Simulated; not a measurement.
# Si: a line through an energy map

How does the energy of Si (Fd-3m, No. 227; 2 atoms in the cell) vary with volume per atom, at c/a of the conventional cell = 1.157?

Method: DFT PBE, scalar-relativistic, plane waves, PAW.

69 further runs of the same task are left out: 69 set aside as unsound or not needed.

## 1. The system as given

Symmetry: Fd-3m, No. 227, cubic system. Conventional cell: a = 5.470 Å, b = 5.470 Å, c = 5.470 Å, α = 90.00°, β = 90.00°, γ = 90.00°. Si (site symmetry -43m) has 4 Si at 2.37 Å as nearest neighbours.

As a file:

```cif
data_structure
_symmetry_space_group_name_H-M 'P 1'
_symmetry_Int_Tables_number 1
_cell_length_a 3.8677
_cell_length_b 3.8677
_cell_length_c 3.8677
_cell_angle_alpha 60.000
_cell_angle_beta 60.000
_cell_angle_gamma 60.000
_cell_volume 40.91
loop_
_atom_site_label
_atom_site_type_symbol
_atom_site_fract_x
_atom_site_fract_y
_atom_site_fract_z
_atom_site_occupancy
Si1 Si 0.50000 0.50000 0.50000 1
Si2 Si 0.75000 0.75000 0.75000 1
```

It is the result of an earlier relaxation at this level (volume 20.46 Å³/atom; gap on the mesh: 0.62 eV).

## 2. What is varied

The energy is mapped over volume and the cell's shape.

First coordinate, volume per atom: 11 values from 18.00 to 22.91 Å³. Second coordinate, c/a of the conventional cell: 11 values from 0.834 to 1.200.

Nothing else is relaxed (symmetry fixes all fractional coordinates). Energies count from the relaxed crystal. Points are written as (first, second).

## 3. The run at (18.00 Å³, 1.157)

input.yaml reads:

```yaml
crystal:
  lattice:
    - [0.0, 2.4966555665, 2.8878814938]
    - [2.4966555665, 0.0, 2.8878814938]
    - [2.4966555665, 2.4966555665, 0.0]
  atoms:
    - { symbol: Si, position: [0.5, 0.5, 0.5] }
    - { symbol: Si, position: [0.75, 0.75, 0.75] }
basis:
  ecutwfc: 420
kpoints:
  mp_grid: { grid: [10, 10, 10] }
hamiltonian:
  xc: pbe
scf:
  occupations: { method: gaussian, width: 0.05 }
output:
  forces: true
  stress: true
  eigenvalues: true
```

Launch:

```sh
> dft run input.yaml --threads 1 --pin off --max-ram 2048MiB --backend cpu --events-out ev --progress --plain --runs-dir out
```

The log of the run, shortened:

```text
Warning: RAYON_NUM_THREADS=1 ignored (pool sized by the plan → 1); use --threads N
[...]
Pseudopotentials: kind: paw
Pseudopotential: Si, paw, valence charge 4, recommended cutoff 420 eV (normal), Si.paw
Functional definition: PBE
[...]
Crystal: 2 atoms, lattice volume = 36.002 Å³
Basis set: ecut = 420 eV, 713 PW (Γ), exchange–correlation on 54×54×48 points (8 copies of the dense FFT grid, shifted against one another)
Bands: 8, of which v1, the nominal top of the filled ones, is band 4 counted from 1 (3 counted from 0)
Symmetry: 16 space group operations
Space group: I41/amd (ITA 141), of the structure as read, at distance tolerance 3.3e-5 Å
k-points: 102 of 1000
[...]
SCF iter   1: F=—  HF=-1271.242960 eV  |F-HF|=—  |Δ(HF+E_count)|=         —  Δρ=1.46e-3  dr2=1.14e-3  ethr=1.77e-3  ⟨swp⟩=6.0  Hψ=7285  notcnv=0
[...]
SCF iter   6: F=-1271.243049 eV  HF=-1271.243049 eV  |F-HF|=1.36e-12  |Δ(HF+E_count)|=   2.64e-9  Δρ=1.62e-7  dr2=5.63e-12  ethr=1.65e-10  ⟨swp⟩=1.8  Hψ=2590  notcnv=0
[...]
SCF converged after 6 iterations
Free energy (F): -1271.243049 eV
[...]
E sigma→0 (E₀):  -1271.242697 eV
Entropy (-TS):   -0.000704 eV (-0.352 meV/atom)
Fermi energy:    7.658884 eV
[...]
--- Forces (eV/Å), atoms counted from 1 ---
  atom   1  Si    -0.00000000     0.00000000     0.00000000
  atom   2  Si     0.00000000    -0.00000000     0.00000000
[...]
--- Stress (GPa, compression-positive) ---
       19.042413       0.000000       0.000000
        0.000000      19.042413       0.000000
        0.000000       0.000000       2.577896
  P = ⅓ Tr σ = 13.5542 GPa (135.542 kbar)
--- Band table (eV; the first three rows and the last of 102) ---
  k-point 0: bands = ["-5.3075", "6.5750", "7.8734", "7.8734", "9.9800", "9.9800", "10.4281", "11.4598"]
[...]
```

Run time: 1.2 s. Hardware: 1 thread of Intel Xeon Platinum 8488C (Sapphire Rapids), shared host; peak memory 0.37 GiB.

Energy on the map's scale: 188 meV/atom.

## 4. The run at (18.49 Å³, 1.157)

input.yaml, as its differences from that of step 3:

```diff
@@ -2,5 +2,5 @@
   lattice:
-    - [0.0, 2.4966555665, 2.8878814938]
-    - [2.4966555665, 0.0, 2.8878814938]
-    - [2.4966555665, 2.4966555665, 0.0]
+    - [0.0, 2.5191520604, 2.9139031883]
+    - [2.5191520604, 0.0, 2.9139031883]
+    - [2.5191520604, 2.5191520604, 0.0]
   atoms:
```

Launch:

```sh
> dft run input.yaml --threads 1 --pin off --max-ram 2048MiB --backend cpu --events-out ev --progress --plain --runs-dir out
```

The log of the run, shortened:

```text
Warning: RAYON_NUM_THREADS=1 ignored (pool sized by the plan → 1); use --threads N
[...]
Pseudopotentials: kind: paw
Pseudopotential: Si, paw, valence charge 4, recommended cutoff 420 eV (normal), Si.paw
Functional definition: PBE
[...]
Crystal: 2 atoms, lattice volume = 36.984 Å³
Basis set: ecut = 420 eV, 745 PW (Γ), exchange–correlation on 54×54×48 points (8 copies of the dense FFT grid, shifted against one another)
Bands: 8, of which v1, the nominal top of the filled ones, is band 4 counted from 1 (3 counted from 0)
Symmetry: 16 space group operations
Space group: I41/amd (ITA 141), of the structure as read, at distance tolerance 3.3e-5 Å
k-points: 102 of 1000
[...]
SCF iter   1: F=—  HF=-1271.314921 eV  |F-HF|=—  |Δ(HF+E_count)|=         —  Δρ=1.37e-3  dr2=1.04e-3  ethr=1.77e-3  ⟨swp⟩=6.0  Hψ=7330  notcnv=0
[...]
SCF iter   6: F=-1271.315055 eV  HF=-1271.315055 eV  |F-HF|=3.80e-11  |Δ(HF+E_count)|=  2.50e-10  Δρ=6.32e-7  dr2=1.21e-10  ethr=1.62e-10  ⟨swp⟩=1.9  Hψ=2653  notcnv=0
[...]
SCF converged after 6 iterations
Free energy (F): -1271.315055 eV
[...]
E sigma→0 (E₀):  -1271.314784 eV
Entropy (-TS):   -0.000541 eV (-0.271 meV/atom)
Fermi energy:    7.387415 eV
[...]
--- Forces (eV/Å), atoms counted from 1 ---
  atom   1  Si     0.00000000     0.00000000     0.00000000
  atom   2  Si     0.00000000     0.00000000     0.00000000
[...]
--- Stress (GPa, compression-positive) ---
       15.631476       0.000000       0.000000
        0.000000      15.631476       0.000000
        0.000000       0.000000      -1.227941
  P = ⅓ Tr σ = 10.0117 GPa (100.117 kbar)
--- Band table (eV; the first three rows and the last of 102) ---
  k-point 0: bands = ["-5.4111", "6.2824", "7.5622", "7.5622", "9.6594", "9.6594", "10.1198", "10.8798"]
[...]
```

It took 1.2 s on 1 thread of Intel Xeon Platinum 8488C (Sapphire Rapids), shared host; peak memory 0.37 GiB.

Energy on the map's scale: 152 meV/atom.

## 5. Point (18.98 Å³, 1.157)

input.yaml, as its differences from that of step 4:

```diff
@@ -2,5 +2,5 @@
   lattice:
-    - [0.0, 2.5191520604, 2.9139031883]
-    - [2.5191520604, 0.0, 2.9139031883]
-    - [2.5191520604, 2.5191520604, 0.0]
+    - [0.0, 2.5412537785, 2.9394682456]
+    - [2.5412537785, 0.0, 2.9394682456]
+    - [2.5412537785, 2.5412537785, 0.0]
   atoms:
@@ -20 +20,5 @@
   eigenvalues: true
+  write_density: true
+  write_potential: true
+  elf: true
+  volumetric_format: npy
```

Launch:

```sh
> dft run input.yaml --threads 1 --pin off --max-ram 2048MiB --backend cpu --events-out ev --progress --plain --runs-dir out
```

The log of the run, shortened:

```text
[...]
SCF converged after 6 iterations
Free energy (F): -1271.366587 eV
[...]
E sigma→0 (E₀):  -1271.366423 eV
Entropy (-TS):   -0.000328 eV (-0.164 meV/atom)
Fermi energy:    7.121390 eV
[...]
--- Forces (eV/Å), atoms counted from 1 ---
  atom   1  Si    -0.00000000    -0.00000000     0.00000000
  atom   2  Si    -0.00000000    -0.00000000     0.00000000
[...]
--- Stress (GPa, compression-positive) ---
       12.543427       0.000000       0.000000
        0.000000      12.543427       0.000000
        0.000000       0.000000      -4.490695
  P = ⅓ Tr σ = 6.8654 GPa (68.654 kbar)
--- Band table (eV; the first three rows and the last of 102) ---
  k-point 0: bands = ["-5.5103", "6.0035", "7.2650", "7.2650", "9.3529", "9.3529", "9.8247", "10.3166"]
[...]
```

Run time: 1.8 s. Hardware: 1 thread of Intel Xeon Platinum 8488C (Sapphire Rapids), shared host; peak memory 0.38 GiB.

The maps below are laid out on this run's own conventional cell (a, b, c = 3.594, 3.594, 5.879 Å).

Density in a lattice plane of the grid's cell (edges 3.59 and 5.88 Å, at 0.000 of the third edge), which holds Si.

Values in e/Å³, 12 rows by 8 columns:
```
0.04 0.04 0.05 0.06 0.07 0.06 0.05 0.04
0.07 0.06 0.05 0.04 0.03 0.04 0.05 0.06
0.16 0.13 0.07 0.04 0.03 0.04 0.07 0.13
0.35 0.27 0.14 0.06 0.03 0.06 0.14 0.27
0.27 0.31 0.24 0.11 0.07 0.11 0.24 0.31
0.05 0.24 0.38 0.23 0.16 0.23 0.38 0.24
0.27 0.48 0.56 0.43 0.35 0.43 0.56 0.48
0.35 0.43 0.56 0.49 0.28 0.49 0.56 0.43
0.16 0.23 0.38 0.25 0.06 0.25 0.38 0.23
0.07 0.11 0.24 0.31 0.28 0.31 0.24 0.11
0.04 0.06 0.14 0.27 0.35 0.27 0.14 0.06
0.03 0.04 0.07 0.13 0.16 0.13 0.07 0.04
```
Columns run along the first of these edges and rows up along the second, over one cell in 8 and 12 even steps from the bottom left corner. Atoms in the plane (fractional): Si at (0.00, 0.50), Si at (0.50, 0.25).

ELF in the same plane.

Ten even steps from '0' (0.02) to '9' (0.94):
```
00000111110000
00000000000000
00000000000000
11100000000011
33210000000123
65431000001345
66543100013456
44444210124444
22355421245532
53378753578733
33799875789973
46999976799996
67999964699997
67899732379987
35687434347865
12454222224542
01244444444421
00134566654310
00013455543100
00001233321000
```
Columns run along the first of these edges and rows up along the second, over one cell in 14 and 20 even steps from the bottom left corner. Atoms in the plane (fractional): Si at (0.00, 0.50), Si at (0.50, 0.25).

Both are smooth fields of the valence electrons: close to the nuclei they are not physical.

Outside the cores ELF peaks at 0.95 on the Si–Si line, 1.1 Å from Si.

On the map this point reads 127 meV/atom.

## 6. Point (19.47 Å³, 1.157)

input.yaml reads:

```yaml
crystal:
  lattice:
    - [0.0, 2.562977597, 2.9645961864]
    - [2.562977597, 0.0, 2.9645961864]
    - [2.562977597, 2.562977597, 0.0]
  atoms:
    - { symbol: Si, position: [0.5, 0.5, 0.5] }
    - { symbol: Si, position: [0.75, 0.75, 0.75] }
basis:
  ecutwfc: 420
kpoints:
  mp_grid: { grid: [10, 10, 10] }
hamiltonian:
  xc: pbe
scf:
  occupations: { method: gaussian, width: 0.05 }
output:
  forces: true
  stress: true
  eigenvalues: true
```

Launch:

```sh
> dft run input.yaml --threads 1 --pin off --max-ram 2048MiB --backend cpu --events-out ev --progress --plain --runs-dir out
```

The log of the run, shortened:

```text
[...]
SCF converged after 6 iterations
Free energy (F): -1271.399957 eV
[...]
E sigma→0 (E₀):  -1271.399840 eV
Entropy (-TS):   -0.000234 eV (-0.117 meV/atom)
Fermi energy:    6.866868 eV
[...]
--- Forces (eV/Å), atoms counted from 1 ---
  atom   1  Si     0.00000000     0.00000000     0.00000000
  atom   2  Si     0.00000000     0.00000000     0.00000000
[...]
--- Stress (GPa, compression-positive) ---
        9.770007       0.000000       0.000000
        0.000000       9.770007       0.000000
        0.000000       0.000000      -7.297845
  P = ⅓ Tr σ = 4.0807 GPa (40.807 kbar)
--- Band table (eV; the first three rows and the last of 102) ---
  k-point 0: bands = ["-5.6050", "5.7375", "6.9813", "6.9813", "9.0599", "9.0599", "9.5420", "9.7718"]
[...]
```

Wall time 1.3 s (1 thread of Intel Xeon Platinum 8488C (Sapphire Rapids), shared host); peak memory 0.34 GiB.

Energy on the map's scale: 110 meV/atom.

## 7. Grid point (19.96 Å³, 1.157)

input.yaml, as its differences from that of step 6:

```diff
@@ -2,5 +2,5 @@
   lattice:
-    - [0.0, 2.562977597, 2.9645961864]
-    - [2.562977597, 0.0, 2.9645961864]
-    - [2.562977597, 2.562977597, 0.0]
+    - [0.0, 2.5843392665, 2.9893052296]
+    - [2.5843392665, 0.0, 2.9893052296]
+    - [2.5843392665, 2.5843392665, 0.0]
   atoms:
@@ -20 +20,5 @@
   eigenvalues: true
+  write_density: true
+  write_potential: true
+  elf: true
+  volumetric_format: npy
```

Launch:

```sh
> dft run input.yaml --threads 1 --pin off --max-ram 2048MiB --backend cpu --events-out ev --progress --plain --runs-dir out
```

The log of the run, shortened:

```text
[...]
SCF converged after 6 iterations
Free energy (F): -1271.417286 eV
[...]
E sigma→0 (E₀):  -1271.417182 eV
Entropy (-TS):   -0.000209 eV (-0.104 meV/atom)
Fermi energy:    6.628596 eV
[...]
--- Forces (eV/Å), atoms counted from 1 ---
  atom   1  Si     0.00000000     0.00000000     0.00000000
  atom   2  Si     0.00000000     0.00000000     0.00000000
[...]
--- Stress (GPa, compression-positive) ---
        7.302756       0.000000       0.000000
        0.000000       7.302756       0.000000
        0.000000       0.000000      -9.725010
  P = ⅓ Tr σ = 1.6268 GPa (16.268 kbar)
--- Band table (eV; the first three rows and the last of 102) ---
  k-point 0: bands = ["-5.6953", "5.4844", "6.7106", "6.7106", "8.7796", "8.7796", "9.2468", "9.2713"]
[...]
```

It took 1.8 s on 1 thread of Intel Xeon Platinum 8488C (Sapphire Rapids), shared host; peak memory 0.35 GiB.

The maps below are laid out on this run's own conventional cell (a, b, c = 3.655, 3.655, 5.979 Å).

Density in a lattice plane of the grid's cell (edges 3.65 and 5.98 Å, at 0.000 of the third edge), which holds Si.

Values in e/Å³, 12 rows by 8 columns:
```
0.03 0.03 0.04 0.06 0.06 0.06 0.04 0.03
0.06 0.05 0.04 0.03 0.03 0.03 0.04 0.05
0.15 0.12 0.07 0.03 0.02 0.03 0.07 0.12
0.34 0.26 0.13 0.05 0.03 0.05 0.13 0.26
0.27 0.31 0.23 0.10 0.06 0.10 0.23 0.31
0.05 0.24 0.36 0.21 0.15 0.21 0.36 0.24
0.27 0.47 0.53 0.41 0.33 0.41 0.53 0.47
0.34 0.41 0.53 0.48 0.28 0.48 0.53 0.41
0.15 0.21 0.37 0.25 0.06 0.25 0.37 0.21
0.06 0.10 0.23 0.31 0.28 0.31 0.23 0.10
0.03 0.05 0.13 0.26 0.33 0.26 0.13 0.05
0.02 0.03 0.07 0.12 0.15 0.12 0.07 0.03
```
Columns run along the first of these edges and rows up along the second, over one cell in 8 and 12 even steps from the bottom left corner. Atoms in the plane (fractional): Si at (0.00, 0.50), Si at (0.50, 0.25).

ELF in the same plane.

Values, 12 rows by 8 columns:
```
0.03 0.03 0.04 0.07 0.09 0.07 0.04 0.03
0.09 0.07 0.04 0.03 0.03 0.03 0.04 0.07
0.36 0.28 0.13 0.04 0.02 0.04 0.13 0.28
0.64 0.57 0.34 0.09 0.03 0.09 0.34 0.57
0.33 0.38 0.47 0.25 0.09 0.25 0.47 0.38
0.53 0.33 0.75 0.61 0.36 0.61 0.75 0.33
0.33 0.77 0.94 0.85 0.63 0.85 0.94 0.77
0.64 0.85 0.94 0.78 0.31 0.78 0.94 0.85
0.36 0.61 0.74 0.35 0.47 0.35 0.74 0.61
0.09 0.25 0.47 0.37 0.31 0.37 0.47 0.25
0.03 0.10 0.33 0.56 0.63 0.56 0.33 0.10
0.02 0.04 0.13 0.28 0.36 0.28 0.13 0.04
```
Columns run along the first of these edges and rows up along the second, over one cell in 8 and 12 even steps from the bottom left corner. Atoms in the plane (fractional): Si at (0.00, 0.50), Si at (0.50, 0.25).

Both are smooth fields of the valence electrons: close to the nuclei they are not physical.

Outside the cores ELF peaks at 0.95 on the Si–Si line, 1.1 Å from Si.

On the map this point reads 101 meV/atom.

## 8. Point (20.46 Å³, 1.157)

input.yaml reads:

```yaml
crystal:
  lattice:
    - [0.0, 2.6053428706, 3.0136000985]
    - [2.6053428706, 0.0, 3.0136000985]
    - [2.6053428706, 2.6053428706, 0.0]
  atoms:
    - { symbol: Si, position: [0.5, 0.5, 0.5] }
    - { symbol: Si, position: [0.75, 0.75, 0.75] }
basis:
  ecutwfc: 420
kpoints:
  mp_grid: { grid: [10, 10, 10] }
hamiltonian:
  xc: pbe
scf:
  occupations: { method: gaussian, width: 0.05 }
output:
  forces: true
  stress: true
  eigenvalues: true
```

Launch:

```sh
> dft run input.yaml --threads 1 --pin off --max-ram 2048MiB --backend cpu --events-out ev --progress --plain --runs-dir out
```

The log of the run, shortened:

```text
Warning: RAYON_NUM_THREADS=1 ignored (pool sized by the plan → 1); use --threads N
[...]
Pseudopotentials: kind: paw
Pseudopotential: Si, paw, valence charge 4, recommended cutoff 420 eV (normal), Si.paw
Functional definition: PBE
[...]
Crystal: 2 atoms, lattice volume = 40.911 Å³
Basis set: ecut = 420 eV, 791 PW (Γ), exchange–correlation on 54×54×50 points (8 copies of the dense FFT grid, shifted against one another)
Bands: 8, of which v1, the nominal top of the filled ones, is band 4 counted from 1 (3 counted from 0)
Symmetry: 16 space group operations
Space group: I41/amd (ITA 141), of the structure as read, at distance tolerance 3.4e-5 Å
k-points: 102 of 1000
[...]
SCF iter   1: F=—  HF=-1271.420118 eV  |F-HF|=—  |Δ(HF+E_count)|=         —  Δρ=9.43e-4  dr2=3.36e-4  ethr=1.77e-3  ⟨swp⟩=6.0  Hψ=7270  notcnv=0
[...]
SCF iter   6: F=-1271.420503 eV  HF=-1271.420503 eV  |F-HF|=1.82e-12  |Δ(HF+E_count)|=   1.82e-9  Δρ=1.47e-7  dr2=4.68e-12  ethr=9.03e-12  ⟨swp⟩=1.7  Hψ=2560  notcnv=0
[...]
SCF converged after 6 iterations
Free energy (F): -1271.420503 eV
[...]
E sigma→0 (E₀):  -1271.420418 eV
Entropy (-TS):   -0.000170 eV (-0.085 meV/atom)
Fermi energy:    6.390517 eV
[...]
--- Forces (eV/Å), atoms counted from 1 ---
  atom   1  Si    -0.00000000    -0.00000000     0.00000000
  atom   2  Si     0.00000000    -0.00000000    -0.00000000
[...]
--- Stress (GPa, compression-positive) ---
        5.109810       0.000000      -0.000000
        0.000000       5.109810      -0.000000
       -0.000000      -0.000000     -11.818490
  P = ⅓ Tr σ = -0.5330 GPa (-5.330 kbar)
--- Band table (eV; the first three rows and the last of 102) ---
  k-point 0: bands = ["-5.7813", "5.2431", "6.4520", "6.4520", "8.5114", "8.5114", "8.7415", "9.0118"]
[...]
```

Run time: 1.4 s. Hardware: 1 thread of Intel Xeon Platinum 8488C (Sapphire Rapids), shared host; peak memory 0.38 GiB.

Energy on the map's scale: 100 meV/atom.

## 9. Grid point (20.95 Å³, 1.157)

input.yaml, as its differences from that of step 8:

```diff
@@ -2,5 +2,5 @@
   lattice:
-    - [0.0, 2.6053428706, 3.0136000985]
-    - [2.6053428706, 0.0, 3.0136000985]
-    - [2.6053428706, 2.6053428706, 0.0]
+    - [0.0, 2.6260341269, 3.0375336746]
+    - [2.6260341269, 0.0, 3.0375336746]
+    - [2.6260341269, 2.6260341269, 0.0]
   atoms:
```

Launch:

```sh
> dft run input.yaml --threads 1 --pin off --max-ram 2048MiB --backend cpu --events-out ev --progress --plain --runs-dir out
```

The log of the run, shortened:

```text
Warning: RAYON_NUM_THREADS=1 ignored (pool sized by the plan → 1); use --threads N
[...]
Pseudopotentials: kind: paw
Pseudopotential: Si, paw, valence charge 4, recommended cutoff 420 eV (normal), Si.paw
Functional definition: PBE
[...]
Crystal: 2 atoms, lattice volume = 41.894 Å³
Basis set: ecut = 420 eV, 815 PW (Γ), exchange–correlation on 54×54×50 points (8 copies of the dense FFT grid, shifted against one another)
Bands: 8, of which v1, the nominal top of the filled ones, is band 4 counted from 1 (3 counted from 0)
Symmetry: 16 space group operations
Space group: I41/amd (ITA 141), of the structure as read, at distance tolerance 3.5e-5 Å
k-points: 102 of 1000
[...]
SCF iter   1: F=—  HF=-1271.410842 eV  |F-HF|=—  |Δ(HF+E_count)|=         —  Δρ=9.05e-4  dr2=2.30e-4  ethr=1.77e-3  ⟨swp⟩=6.1  Hψ=7267  notcnv=0
[...]
SCF iter   6: F=-1271.411248 eV  HF=-1271.411248 eV  |F-HF|=2.44e-10  |Δ(HF+E_count)|=   1.45e-8  Δρ=2.38e-6  dr2=1.59e-9  ethr=2.35e-10  ⟨swp⟩=2.2  Hψ=2859  notcnv=0
[...]
SCF converged after 6 iterations
Free energy (F): -1271.411248 eV
[...]
E sigma→0 (E₀):  -1271.411176 eV
Entropy (-TS):   -0.000144 eV (-0.072 meV/atom)
Fermi energy:    6.146537 eV
[...]
--- Forces (eV/Å), atoms counted from 1 ---
  atom   1  Si     0.00000000    -0.00000000     0.00000000
  atom   2  Si     0.00000000    -0.00000000     0.00000000
[...]
--- Stress (GPa, compression-positive) ---
        3.134292       0.000000       0.000000
        0.000000       3.134292       0.000000
        0.000000       0.000000     -13.604322
  P = ⅓ Tr σ = -2.4452 GPa (-24.452 kbar)
--- Band table (eV; the first three rows and the last of 102) ---
  k-point 0: bands = ["-5.8641", "5.0120", "6.2041", "6.2041", "8.2537", "8.2537", "8.2543", "8.7622"]
[...]
```

Wall time 1.4 s (1 thread of Intel Xeon Platinum 8488C (Sapphire Rapids), shared host); peak memory 0.38 GiB.

That is 104 meV/atom from the zero.

## 10. The run at (21.44 Å³, 1.157)

input.yaml, as its differences from that of step 9:

```diff
@@ -2,5 +2,5 @@
   lattice:
-    - [0.0, 2.6260341269, 3.0375336746]
-    - [2.6260341269, 0.0, 3.0375336746]
-    - [2.6260341269, 2.6260341269, 0.0]
+    - [0.0, 2.6463940433, 3.0610839899]
+    - [2.6463940433, 0.0, 3.0610839899]
+    - [2.6463940433, 2.6463940433, 0.0]
   atoms:
```

Launch:

```sh
> dft run input.yaml --threads 1 --pin off --max-ram 2048MiB --backend cpu --events-out ev --progress --plain --runs-dir out
```

The log of the run, shortened:

```text
[...]
SCF converged after 6 iterations
Free energy (F): -1271.391011 eV
[...]
E sigma→0 (E₀):  -1271.390917 eV
Entropy (-TS):   -0.000189 eV (-0.094 meV/atom)
Fermi energy:    5.915254 eV
[...]
--- Forces (eV/Å), atoms counted from 1 ---
  atom   1  Si     0.00000000     0.00000000     0.00000000
  atom   2  Si     0.00000000     0.00000000     0.00000000
[...]
--- Stress (GPa, compression-positive) ---
        1.387952       0.000000       0.000000
        0.000000       1.387952       0.000000
        0.000000       0.000000     -15.138940
  P = ⅓ Tr σ = -4.1210 GPa (-41.210 kbar)
--- Band table (eV; the first three rows and the last of 102) ---
  k-point 0: bands = ["-5.9430", "4.7917", "5.9672", "5.9672", "7.7863", "8.0068", "8.0068", "8.5227"]
[...]
```

Wall time 1.4 s (1 thread of Intel Xeon Platinum 8488C (Sapphire Rapids), shared host); peak memory 0.38 GiB.

That is 114 meV/atom from the zero.

## 11. Grid point (21.93 Å³, 1.157)

input.yaml, as its differences from that of step 10:

```diff
@@ -2,5 +2,5 @@
   lattice:
-    - [0.0, 2.6463940433, 3.0610839899]
-    - [2.6463940433, 0.0, 3.0610839899]
-    - [2.6463940433, 2.6463940433, 0.0]
+    - [0.0, 2.6664454131, 3.0842774093]
+    - [2.6664454131, 0.0, 3.0842774093]
+    - [2.6664454131, 2.6664454131, 0.0]
   atoms:
```

Launch:

```sh
> dft run input.yaml --threads 1 --pin off --max-ram 2048MiB --backend cpu --events-out ev --progress --plain --runs-dir out
```

The log of the run, shortened:

```text
[...]
SCF converged after 6 iterations
Free energy (F): -1271.361172 eV
[...]
E sigma→0 (E₀):  -1271.361059 eV
Entropy (-TS):   -0.000226 eV (-0.113 meV/atom)
Fermi energy:    5.703982 eV
[...]
--- Forces (eV/Å), atoms counted from 1 ---
  atom   1  Si     0.00000000     0.00000000     0.00000000
  atom   2  Si    -0.00000000     0.00000000     0.00000000
[...]
--- Stress (GPa, compression-positive) ---
       -0.141359       0.000000       0.000000
        0.000000      -0.141359       0.000000
        0.000000       0.000000     -16.463616
  P = ⅓ Tr σ = -5.5821 GPa (-55.821 kbar)
--- Band table (eV; the first three rows and the last of 102) ---
  k-point 0: bands = ["-6.0180", "4.5816", "5.7408", "5.7408", "7.3369", "7.7701", "7.7701", "8.2927"]
[...]
```

Wall time 1.4 s (1 thread of Intel Xeon Platinum 8488C (Sapphire Rapids), shared host); peak memory 0.38 GiB.

On the map this point reads 129 meV/atom.

(Continued in part 2 of 2.)
